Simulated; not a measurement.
**GaClF (quartet): wB97M-V, B2PLYP, RPA-PBE over vertical spin and charge gaps and displaced geometries, cc-pVDZ**

How well do these functionals follow the top wave-function level for GaClF (quartet) over vertical spin and charge gaps and displaced geometries?

Computed with an electronic-structure code, Gaussian basis. Level: cc-pVDZ, all electrons in the functionals, frozen cores in the correlation of double hybrids and RPA.

To be run: wB97M-V, B2PLYP, RPA-PBE, at charge 0, quartet; charge 0, doublet; charge 0, sextet; charge 1, triplet; charge 1, quintet; displaced geometry v1; displaced geometry v2.

44 further runs of the same task are left out: 16 for a known fault of the program, 12 that didn't finish, 16 set aside as unsound or not needed. Runs told in other sessions of the task aren't counted.

### 1 What is computed

The geometry is a PBE0/def2-TZVP stationary point (not a proven minimum). No spin-orbit coupling is included. The filled d shell of Ga may be among the frozen orbitals whatever the setting's name suggests.

3 atoms, charge 0, spin multiplicity 4.

Atoms are counted from 1 here; the program's logs count them from 0.

Bond lengths: Cl1–Ga2 2.347 Å, Ga2–F3 1.877 Å. Angles: Cl1–Ga2–F3 66.2°.

As a file:

| atom | x (Å) | y (Å) | z (Å) |
| --- | --- | --- | --- |
| Cl1 | 0.00000 | 0.22374 | 1.56703 |
| Ga2 | 0.00000 | 0.28222 | -0.77930 |
| F3 | 0.00000 | -1.45326 | -0.06424 |

No dispersion term is added; wB97M-V holds VV10 nonlocal correlation.

The geometry shown and the zero of energy belong to the point charge 0, quartet. The yardstick, UCCSD(T), and other wave-function levels (R restricted, U unrestricted, valence and pair active spaces) come from earlier runs.

### 2 wB97M-V, charge 0, quartet

The input, in.yaml:

```yaml
crystal:
  periodic: [false, false, false]
  atoms:
    - {symbol: Cl, position_ang: [0.000000, 0.223736, 1.567027]}
    - {symbol: Ga, position_ang: [0.000000, 0.282224, -0.779302]}
    - {symbol: F, position_ang: [0.000000, -1.453259, -0.064245]}
basis:
  gaussian: {orbitals: cc-pVDZ}
magnetization: {spin_polarized: true, initial_magnetization: 3}
hamiltonian: {xc: {name: wB97M-V}}
output: {orbitals: {seedname: orbitals}}
```

Command:

```console
$ dft run in.yaml --threads 1 --pin off --events-out ev --progress --plain --max-ram 2393MiB
```

Output, cut to the lines that bear on the results:

```text
Functional definition: wB97M-V
  name "wB97M-V"
  cite "Mardirossian & Head-Gordon, J. Chem. Phys. 144, 214110 (2016) doi:10.1063/1.4952647"
  cite "Becke, J. Chem. Phys. 107, 8554 (1997) doi:10.1063/1.475007"
  cite "Vydrov & Van Voorhis, J. Chem. Phys. 133, 244103 (2010) doi:10.1063/1.3521275"
  # Of w^i u^j: cxij and so on, Table III.
[...]
  gx(w, u) = 1 - cx + cx01*u + cx10*w
  gss(w, u) = css00 + css04*u^4 + css10*w + css20*w^2 + css43*w^4*u^3
  gos(w, u) = cos00 + cos10*w + (cos20 + cos21*u)*w^2 + (cos60 + cos61*u)*w^6
[...]
      + integral(e_c_pw_mod_opposite_spin*gos(b97_w_opposite, b97_u_opposite)) + vv10(b, c)
654 factors; integrals over basis functions are off by at most 4.5e-4 eV
143 factors; integrals over basis functions are off by at most 2.0e-5 eV
[...]
mean field -67608.93367027 eV, -2484.5824854013 hartree, gradient 4.0e-5 eV, S^2 3.755627; 2 other end points of the search recorded, 0 dependent functions left out
reference -67608.93370317 eV, -2484.5824866104 hartree; 30, 27 occupied and 29, 32 virtual orbitals, 654 factors
Total energy: -67608.93370317 eV, -2484.5824866104 hartree
```

Run time: 22 s. Hardware: 1 thread of Arm Neoverse V1, shared host; peak memory 0.27 GiB.

From the report: ⟨S²⟩ of the determinant 3.756 (pure quartet: 3.75).

### 3 wB97M-V, charge 0, doublet

Changes to in.yaml since step 2:

```diff
@@ -8,3 +8,3 @@
   gaussian: {orbitals: cc-pVDZ}
-magnetization: {spin_polarized: true, initial_magnetization: 3}
+magnetization: {spin_polarized: true, initial_magnetization: 1}
 hamiltonian: {xc: {name: wB97M-V}}
```

Same command.

Output, cut to the lines that bear on the results:

```text
Functional definition: wB97M-V
  name "wB97M-V"
  cite "Mardirossian & Head-Gordon, J. Chem. Phys. 144, 214110 (2016) doi:10.1063/1.4952647"
  cite "Becke, J. Chem. Phys. 107, 8554 (1997) doi:10.1063/1.475007"
  cite "Vydrov & Van Voorhis, J. Chem. Phys. 133, 244103 (2010) doi:10.1063/1.3521275"
  # Of w^i u^j: cxij and so on, Table III.
[...]
  gx(w, u) = 1 - cx + cx01*u + cx10*w
  gss(w, u) = css00 + css04*u^4 + css10*w + css20*w^2 + css43*w^4*u^3
  gos(w, u) = cos00 + cos10*w + (cos20 + cos21*u)*w^2 + (cos60 + cos61*u)*w^6
[...]
      + integral(e_c_pw_mod_opposite_spin*gos(b97_w_opposite, b97_u_opposite)) + vv10(b, c)
654 factors; integrals over basis functions are off by at most 4.5e-4 eV
143 factors; integrals over basis functions are off by at most 2.0e-5 eV
[...]
mean field -67612.81406222 eV, -2484.7250871752 hartree, gradient 3.8e-6 eV, S^2 0.760347; 3 other end points of the search recorded, 0 dependent functions left out
reference -67612.81409683 eV, -2484.7250884472 hartree; 29, 28 occupied and 30, 31 virtual orbitals, 654 factors
Total energy: -67612.81409683 eV, -2484.7250884472 hartree
```

Wall time 34 s (1 thread of Arm Neoverse V1, shared host); peak memory 0.28 GiB.

From the report: ⟨S²⟩ of the determinant 0.760 (pure doublet: 0.75).

From charge 0, quartet: -3.880 eV.

### 4 wB97M-V, charge 0, sextet

Changes to in.yaml since step 3:

```diff
@@ -8,3 +8,3 @@
   gaussian: {orbitals: cc-pVDZ}
-magnetization: {spin_polarized: true, initial_magnetization: 1}
+magnetization: {spin_polarized: true, initial_magnetization: 5}
 hamiltonian: {xc: {name: wB97M-V}}
```

Launched as before.

Output, cut to the lines that bear on the results:

```text
Functional definition: wB97M-V
  name "wB97M-V"
  cite "Mardirossian & Head-Gordon, J. Chem. Phys. 144, 214110 (2016) doi:10.1063/1.4952647"
  cite "Becke, J. Chem. Phys. 107, 8554 (1997) doi:10.1063/1.475007"
  cite "Vydrov & Van Voorhis, J. Chem. Phys. 133, 244103 (2010) doi:10.1063/1.3521275"
  # Of w^i u^j: cxij and so on, Table III.
[...]
  gx(w, u) = 1 - cx + cx01*u + cx10*w
  gss(w, u) = css00 + css04*u^4 + css10*w + css20*w^2 + css43*w^4*u^3
  gos(w, u) = cos00 + cos10*w + (cos20 + cos21*u)*w^2 + (cos60 + cos61*u)*w^6
[...]
      + integral(e_c_pw_mod_opposite_spin*gos(b97_w_opposite, b97_u_opposite)) + vv10(b, c)
654 factors; integrals over basis functions are off by at most 4.5e-4 eV
143 factors; integrals over basis functions are off by at most 2.0e-5 eV
[...]
mean field -67601.20168187 eV, -2484.2983400685 hartree, gradient 9.6e-6 eV, S^2 8.756323; 4 other end points of the search recorded, 0 dependent functions left out
reference -67601.20171395 eV, -2484.2983412474 hartree; 31, 26 occupied and 28, 33 virtual orbitals, 654 factors
Total energy: -67601.20171395 eV, -2484.2983412474 hartree
```

It took 33 s on 1 thread of Arm Neoverse V1, shared host; peak memory 0.28 GiB.

From the report: ⟨S²⟩ of the determinant 8.756 (pure sextet: 8.75).

From charge 0, quartet: +7.732 eV.

### 5 wB97M-V, charge 1, triplet

Changes to in.yaml since step 4:

```diff
@@ -8,4 +8,5 @@
   gaussian: {orbitals: cc-pVDZ}
-magnetization: {spin_polarized: true, initial_magnetization: 5}
+total_charge: 1
+magnetization: {spin_polarized: true, initial_magnetization: 2}
 hamiltonian: {xc: {name: wB97M-V}}
-output: {orbitals: {seedname: orbitals}}
+output: {forces: true, orbitals: {seedname: orbitals}}
```

The command is unchanged.

Output, cut to the lines that bear on the results:

```text
Functional definition: wB97M-V
  name "wB97M-V"
  cite "Mardirossian & Head-Gordon, J. Chem. Phys. 144, 214110 (2016) doi:10.1063/1.4952647"
  cite "Becke, J. Chem. Phys. 107, 8554 (1997) doi:10.1063/1.475007"
  cite "Vydrov & Van Voorhis, J. Chem. Phys. 133, 244103 (2010) doi:10.1063/1.3521275"
  # Of w^i u^j: cxij and so on, Table III.
[...]
  gx(w, u) = 1 - cx + cx01*u + cx10*w
  gss(w, u) = css00 + css04*u^4 + css10*w + css20*w^2 + css43*w^4*u^3
  gos(w, u) = cos00 + cos10*w + (cos20 + cos21*u)*w^2 + (cos60 + cos61*u)*w^6
[...]
      + integral(e_c_pw_mod_opposite_spin*gos(b97_w_opposite, b97_u_opposite)) + vv10(b, c)
654 factors; integrals over basis functions are off by at most 4.5e-4 eV
143 factors; integrals over basis functions are off by at most 2.0e-5 eV
[...]
mean field -67602.87185348 eV, -2484.3597177432 hartree, gradient 3.6e-5 eV, S^2 2.008188; 1 other end points of the search recorded, 0 dependent functions left out
[...]
reference -67602.87188868 eV, -2484.3597190367 hartree; 29, 27 occupied and 30, 32 virtual orbitals, 654 factors
Total energy: -67602.87188868 eV, -2484.3597190367 hartree
Atom 0 at     0.000000     0.223736     1.567027 Å, force     0.000000     0.274382    -0.082562 eV/Å
Atom 1 at     0.000000     0.282224    -0.779302 Å, force    -0.000000    -1.072565     0.779604 eV/Å
Atom 2 at     0.000000    -1.453259    -0.064245 Å, force     0.000000     0.798183    -0.697043 eV/Å
Dipole moment:    -0.000000     0.623333    -0.452589 e Å
```

Run time: 24 s. Hardware: 1 thread of Arm Neoverse V1, shared host; peak memory 0.27 GiB.

From the report: ⟨S²⟩ of the determinant 2.008 (pure triplet: 2.00).

From charge 0, quartet: +6.062 eV.

### 6 wB97M-V, charge 1, quintet

Changes to in.yaml since step 5:

```diff
@@ -9,3 +9,3 @@
 total_charge: 1
-magnetization: {spin_polarized: true, initial_magnetization: 2}
+magnetization: {spin_polarized: true, initial_magnetization: 4}
 hamiltonian: {xc: {name: wB97M-V}}
```

Same command.

Output, cut to the lines that bear on the results:

```text
Functional definition: wB97M-V
  name "wB97M-V"
  cite "Mardirossian & Head-Gordon, J. Chem. Phys. 144, 214110 (2016) doi:10.1063/1.4952647"
  cite "Becke, J. Chem. Phys. 107, 8554 (1997) doi:10.1063/1.475007"
  cite "Vydrov & Van Voorhis, J. Chem. Phys. 133, 244103 (2010) doi:10.1063/1.3521275"
  # Of w^i u^j: cxij and so on, Table III.
[...]
  gx(w, u) = 1 - cx + cx01*u + cx10*w
  gss(w, u) = css00 + css04*u^4 + css10*w + css20*w^2 + css43*w^4*u^3
  gos(w, u) = cos00 + cos10*w + (cos20 + cos21*u)*w^2 + (cos60 + cos61*u)*w^6
[...]
      + integral(e_c_pw_mod_opposite_spin*gos(b97_w_opposite, b97_u_opposite)) + vv10(b, c)
654 factors; integrals over basis functions are off by at most 4.5e-4 eV
143 factors; integrals over basis functions are off by at most 2.0e-5 eV
[...]
mean field -67596.51752195 eV, -2484.1262003665 hartree, gradient 2.4e-5 eV, S^2 6.007275; 3 other end points of the search recorded, 0 dependent functions left out
[...]
reference -67596.51755506 eV, -2484.1262015833 hartree; 30, 26 occupied and 29, 33 virtual orbitals, 654 factors
Total energy: -67596.51755506 eV, -2484.1262015833 hartree
Atom 0 at     0.000000     0.223736     1.567027 Å, force     0.000000    -0.488217     1.542095 eV/Å
Atom 1 at     0.000000     0.282224    -0.779302 Å, force     0.000000     1.824671    -2.700833 eV/Å
Atom 2 at     0.000000    -1.453259    -0.064245 Å, force    -0.000000    -1.336455     1.158739 eV/Å
Dipole moment:    -0.000000     0.227676     0.448768 e Å
```

It took 33 s on 1 thread of Arm Neoverse V1, shared host; peak memory 0.28 GiB.

From the report: ⟨S²⟩ of the determinant 6.007 (pure quintet: 6.00).

From charge 0, quartet: +12.416 eV.

### 7 wB97M-V, displaced geometry v1

The input, in.yaml:

```yaml
crystal:
  periodic: [false, false, false]
  atoms:
    - {symbol: Cl, position_ang: [-0.006743, 0.226195, 1.581516]}
    - {symbol: Ga, position_ang: [-0.007576, 0.268541, -0.775966]}
    - {symbol: F, position_ang: [0.040388, -1.407632, -0.103523]}
basis:
  gaussian: {orbitals: cc-pVDZ}
magnetization: {spin_polarized: true, initial_magnetization: 3}
hamiltonian: {xc: {name: wB97M-V}}
output: {forces: true, orbitals: {seedname: orbitals}}
```

The command is unchanged.

Output, cut to the lines that bear on the results:

```text
Functional definition: wB97M-V
  name "wB97M-V"
  cite "Mardirossian & Head-Gordon, J. Chem. Phys. 144, 214110 (2016) doi:10.1063/1.4952647"
  cite "Becke, J. Chem. Phys. 107, 8554 (1997) doi:10.1063/1.475007"
  cite "Vydrov & Van Voorhis, J. Chem. Phys. 133, 244103 (2010) doi:10.1063/1.3521275"
  # Of w^i u^j: cxij and so on, Table III.
[...]
  gx(w, u) = 1 - cx + cx01*u + cx10*w
  gss(w, u) = css00 + css04*u^4 + css10*w + css20*w^2 + css43*w^4*u^3
  gos(w, u) = cos00 + cos10*w + (cos20 + cos21*u)*w^2 + (cos60 + cos61*u)*w^6
[...]
      + integral(e_c_pw_mod_opposite_spin*gos(b97_w_opposite, b97_u_opposite)) + vv10(b, c)
654 factors; integrals over basis functions are off by at most 4.6e-4 eV
144 factors; integrals over basis functions are off by at most 2.1e-5 eV
[...]
mean field -67608.88550575 eV, -2484.5807153879 hartree, gradient 3.1e-5 eV, S^2 3.755066; 2 other end points of the search recorded, 0 dependent functions left out
[...]
reference -67608.88553858 eV, -2484.5807165942 hartree; 30, 27 occupied and 29, 32 virtual orbitals, 654 factors
Total energy: -67608.88553858 eV, -2484.5807165942 hartree
Atom 0 at    -0.006743     0.226195     1.581516 Å, force    -0.000088     0.000493     0.457779 eV/Å
Atom 1 at    -0.007576     0.268541    -0.775966 Å, force    -0.035921     1.257826    -0.950339 eV/Å
Atom 2 at     0.040388    -1.407632    -0.103523 Å, force     0.036009    -1.258319     0.492560 eV/Å
Dipole moment:    -0.009061     0.315970    -0.005258 e Å
```

Wall time 24 s (1 thread of Arm Neoverse V1, shared host); peak memory 0.27 GiB.

From the report: ⟨S²⟩ of the determinant 3.755 (pure quartet: 3.75).

From charge 0, quartet: +0.048 eV.

### 8 wB97M-V, displaced geometry v2

The input, in.yaml:

```yaml
crystal:
  periodic: [false, false, false]
  atoms:
    - {symbol: Cl, position_ang: [0.106078, 0.222714, 1.559995]}
    - {symbol: Ga, position_ang: [-0.058796, 0.289575, -0.774740]}
    - {symbol: F, position_ang: [0.017824, -1.478331, -0.067863]}
basis:
  gaussian: {orbitals: cc-pVDZ}
magnetization: {spin_polarized: true, initial_magnetization: 3}
hamiltonian: {xc: {name: wB97M-V}}
output: {orbitals: {seedname: orbitals}}
```

The command is unchanged.

Output, cut to the lines that bear on the results:

```text
Functional definition: wB97M-V
  name "wB97M-V"
  cite "Mardirossian & Head-Gordon, J. Chem. Phys. 144, 214110 (2016) doi:10.1063/1.4952647"
  cite "Becke, J. Chem. Phys. 107, 8554 (1997) doi:10.1063/1.475007"
  cite "Vydrov & Van Voorhis, J. Chem. Phys. 133, 244103 (2010) doi:10.1063/1.3521275"
  # Of w^i u^j: cxij and so on, Table III.
[...]
  gx(w, u) = 1 - cx + cx01*u + cx10*w
  gss(w, u) = css00 + css04*u^4 + css10*w + css20*w^2 + css43*w^4*u^3
  gos(w, u) = cos00 + cos10*w + (cos20 + cos21*u)*w^2 + (cos60 + cos61*u)*w^6
[...]
      + integral(e_c_pw_mod_opposite_spin*gos(b97_w_opposite, b97_u_opposite)) + vv10(b, c)
654 factors; integrals over basis functions are off by at most 4.4e-4 eV
143 factors; integrals over basis functions are off by at most 2.0e-5 eV
[...]
mean field -67608.93081777 eV, -2484.5823805737 hartree, gradient 4.7e-5 eV, S^2 3.755926; 2 other end points of the search recorded, 0 dependent functions left out
reference -67608.93085067 eV, -2484.5823817830 hartree; 30, 27 occupied and 29, 32 virtual orbitals, 654 factors
Total energy: -67608.93085067 eV, -2484.5823817830 hartree
```

Run time: 22 s. Hardware: 1 thread of Arm Neoverse V1, shared host; peak memory 0.27 GiB.

From the report: ⟨S²⟩ of the determinant 3.756 (pure quartet: 3.75).

From charge 0, quartet: +0.003 eV.

### 9 B2PLYP, charge 0, quartet

The input, in.yaml:

```yaml
crystal:
  periodic: [false, false, false]
  atoms:
    - {symbol: Cl, position_ang: [0.000000, 0.223736, 1.567027]}
    - {symbol: Ga, position_ang: [0.000000, 0.282224, -0.779302]}
    - {symbol: F, position_ang: [0.000000, -1.453259, -0.064245]}
basis:
  gaussian: {orbitals: cc-pVDZ}
magnetization: {spin_polarized: true, initial_magnetization: 3}
hamiltonian: {xc: {name: B2PLYP}}
correlation: {electrons: outside_noble_gas}
```

The command is unchanged.

Output, cut to the lines that bear on the results:

```text
Functional definition: B2PLYP
  name "B2PLYP"
  cite "Grimme, J. Chem. Phys. 124, 034108 (2006) doi:10.1063/1.2148954"
  cite "Becke, Phys. Rev. A 38, 3098 (1988) doi:10.1103/PhysRevA.38.3098"
  cite "Lee, Yang & Parr, Phys. Rev. B 37, 785 (1988) doi:10.1103/PhysRevB.37.785"
[...]
654 factors; integrals over basis functions are off by at most 4.5e-4 eV
[...]
mean field -67592.72880292 eV, -2483.9869675102 hartree, gradient 8.3e-6 eV, S^2 3.760399; 6 other end points of the search recorded, 0 dependent functions left out
20 core orbitals not correlated, not the lowest: weight in the atoms' cores, before any rotation towards them, 0.904 or more for the frozen orbitals, at most 0.092 for the correlated occupied ones
reference -67592.72892644 eV, -2483.9869720496 hartree; 10, 7 occupied and 29, 32 virtual orbitals, 654 factors
second order -11.76496156 eV of doubles, -0.00000000 eV of singles
Total energy: -67595.90546607 eV, -2484.1037077276 hartree
```

Run time: 8 s. Hardware: 1 thread of Arm Neoverse V1, shared host.

From the report: ⟨S²⟩ of the determinant 3.760 (pure quartet: 3.75).

### 10 B2PLYP, charge 0, doublet

Changes to in.yaml since step 9:

```diff
@@ -8,3 +8,3 @@
   gaussian: {orbitals: cc-pVDZ}
-magnetization: {spin_polarized: true, initial_magnetization: 3}
+magnetization: {spin_polarized: true, initial_magnetization: 1}
 hamiltonian: {xc: {name: B2PLYP}}
```

Launched as before.

Output, cut to the lines that bear on the results:

```text
Functional definition: B2PLYP
  name "B2PLYP"
  cite "Grimme, J. Chem. Phys. 124, 034108 (2006) doi:10.1063/1.2148954"
  cite "Becke, Phys. Rev. A 38, 3098 (1988) doi:10.1103/PhysRevA.38.3098"
  cite "Lee, Yang & Parr, Phys. Rev. B 37, 785 (1988) doi:10.1103/PhysRevB.37.785"
[...]
654 factors; integrals over basis functions are off by at most 4.5e-4 eV
[...]
mean field -67596.25208241 eV, -2484.1164456434 hartree, gradient 7.3e-6 eV, S^2 0.765436; 6 other end points of the search recorded, 0 dependent functions left out
20 core orbitals not correlated, not the lowest: weight in the atoms' cores, before any rotation towards them, 0.971 or more for the frozen orbitals, at most 0.033 for the correlated occupied ones
reference -67596.25220207 eV, -2484.1164500409 hartree; 9, 8 occupied and 30, 31 virtual orbitals, 654 factors
second order -12.74960896 eV of doubles, -0.00000000 eV of singles
Total energy: -67599.69459649 eV, -2484.2429557024 hartree
```

It took 15 s on 1 thread of Arm Neoverse V1, shared host.

From the report: ⟨S²⟩ of the determinant 0.765 (pure doublet: 0.75).

From charge 0, quartet: -3.789 eV.

### 11 B2PLYP, charge 0, sextet

Changes to in.yaml since step 10:

```diff
@@ -8,3 +8,3 @@
   gaussian: {orbitals: cc-pVDZ}
-magnetization: {spin_polarized: true, initial_magnetization: 1}
+magnetization: {spin_polarized: true, initial_magnetization: 5}
 hamiltonian: {xc: {name: B2PLYP}}
```

Same command.

Output, cut to the lines that bear on the results:

```text
Functional definition: B2PLYP
  name "B2PLYP"
  cite "Grimme, J. Chem. Phys. 124, 034108 (2006) doi:10.1063/1.2148954"
  cite "Becke, Phys. Rev. A 38, 3098 (1988) doi:10.1103/PhysRevA.38.3098"
  cite "Lee, Yang & Parr, Phys. Rev. B 37, 785 (1988) doi:10.1103/PhysRevB.37.785"
[...]
654 factors; integrals over basis functions are off by at most 4.5e-4 eV
[...]
mean field -67585.47245512 eV, -2483.7203016469 hartree, gradient 8.3e-6 eV, S^2 8.760778; 9 other end points of the search recorded, 0 dependent functions left out
20 core orbitals not correlated, not the lowest: weight in the atoms' cores, before any rotation towards them, 0.683 or more for the frozen orbitals, at most 0.338 for the correlated occupied ones
reference -67585.47257658 eV, -2483.7203061107 hartree; 11, 6 occupied and 28, 33 virtual orbitals, 654 factors
second order -9.94426540 eV of doubles, -0.00000000 eV of singles
Total energy: -67588.15752824 eV, -2483.8189762642 hartree
```

Run time: 21 s. Hardware: 1 thread of Arm Neoverse V1, shared host.

From the report: ⟨S²⟩ of the determinant 8.761 (pure sextet: 8.75).

From charge 0, quartet: +7.748 eV.

### 12 B2PLYP, charge 1, triplet

Changes to in.yaml since step 11:

```diff
@@ -8,3 +8,4 @@
   gaussian: {orbitals: cc-pVDZ}
-magnetization: {spin_polarized: true, initial_magnetization: 5}
+total_charge: 1
+magnetization: {spin_polarized: true, initial_magnetization: 2}
 hamiltonian: {xc: {name: B2PLYP}}
```

Same command.

Output, cut to the lines that bear on the results:

```text
Functional definition: B2PLYP
  name "B2PLYP"
  cite "Grimme, J. Chem. Phys. 124, 034108 (2006) doi:10.1063/1.2148954"
  cite "Becke, Phys. Rev. A 38, 3098 (1988) doi:10.1103/PhysRevA.38.3098"
  cite "Lee, Yang & Parr, Phys. Rev. B 37, 785 (1988) doi:10.1103/PhysRevB.37.785"
[...]
654 factors; integrals over basis functions are off by at most 4.5e-4 eV
[...]
mean field -67586.71162221 eV, -2483.7658401975 hartree, gradient 6.9e-6 eV, S^2 2.012203; 6 other end points of the search recorded, 0 dependent functions left out
20 core orbitals not correlated, not the lowest: weight in the atoms' cores, before any rotation towards them, 0.958 or more for the frozen orbitals, at most 0.040 for the correlated occupied ones
reference -67586.71174631 eV, -2483.7658447583 hartree; 9, 7 occupied and 30, 32 virtual orbitals, 654 factors
second order -11.96167595 eV of doubles, -0.00000000 eV of singles
Total energy: -67589.94139882 eV, -2483.8845322987 hartree
```

It took 11 s on 1 thread of Arm Neoverse V1, shared host.

From the report: ⟨S²⟩ of the determinant 2.012 (pure triplet: 2.00).

From charge 0, quartet: +5.964 eV.

### 13 B2PLYP, charge 1, quintet

Changes to in.yaml since step 12:

```diff
@@ -9,3 +9,3 @@
 total_charge: 1
-magnetization: {spin_polarized: true, initial_magnetization: 2}
+magnetization: {spin_polarized: true, initial_magnetization: 4}
 hamiltonian: {xc: {name: B2PLYP}}
```

The command is unchanged.

Output, cut to the lines that bear on the results:

```text
Functional definition: B2PLYP
  name "B2PLYP"
  cite "Grimme, J. Chem. Phys. 124, 034108 (2006) doi:10.1063/1.2148954"
  cite "Becke, Phys. Rev. A 38, 3098 (1988) doi:10.1103/PhysRevA.38.3098"
  cite "Lee, Yang & Parr, Phys. Rev. B 37, 785 (1988) doi:10.1103/PhysRevB.37.785"
[...]
654 factors; integrals over basis functions are off by at most 4.5e-4 eV
[...]
mean field -67580.86320464 eV, -2483.5509148164 hartree, gradient 3.7e-6 eV, S^2 6.012265; 8 other end points of the search recorded, 0 dependent functions left out
20 core orbitals not correlated, not the lowest: weight in the atoms' cores, before any rotation towards them, 0.885 or more for the frozen orbitals, at most 0.185 for the correlated occupied ones
reference -67580.86333101 eV, -2483.5509194601 hartree; 10, 6 occupied and 29, 33 virtual orbitals, 654 factors
second order -9.96088192 eV of doubles, -0.00000000 eV of singles
Total energy: -67583.55276913 eV, -2483.6497544880 hartree
```

It took 17 s on 1 thread of Arm Neoverse V1, shared host.

From the report: ⟨S²⟩ of the determinant 6.012 (pure quintet: 6.00).

From charge 0, quartet: +12.353 eV.

(Continued in part 2 of 2.)
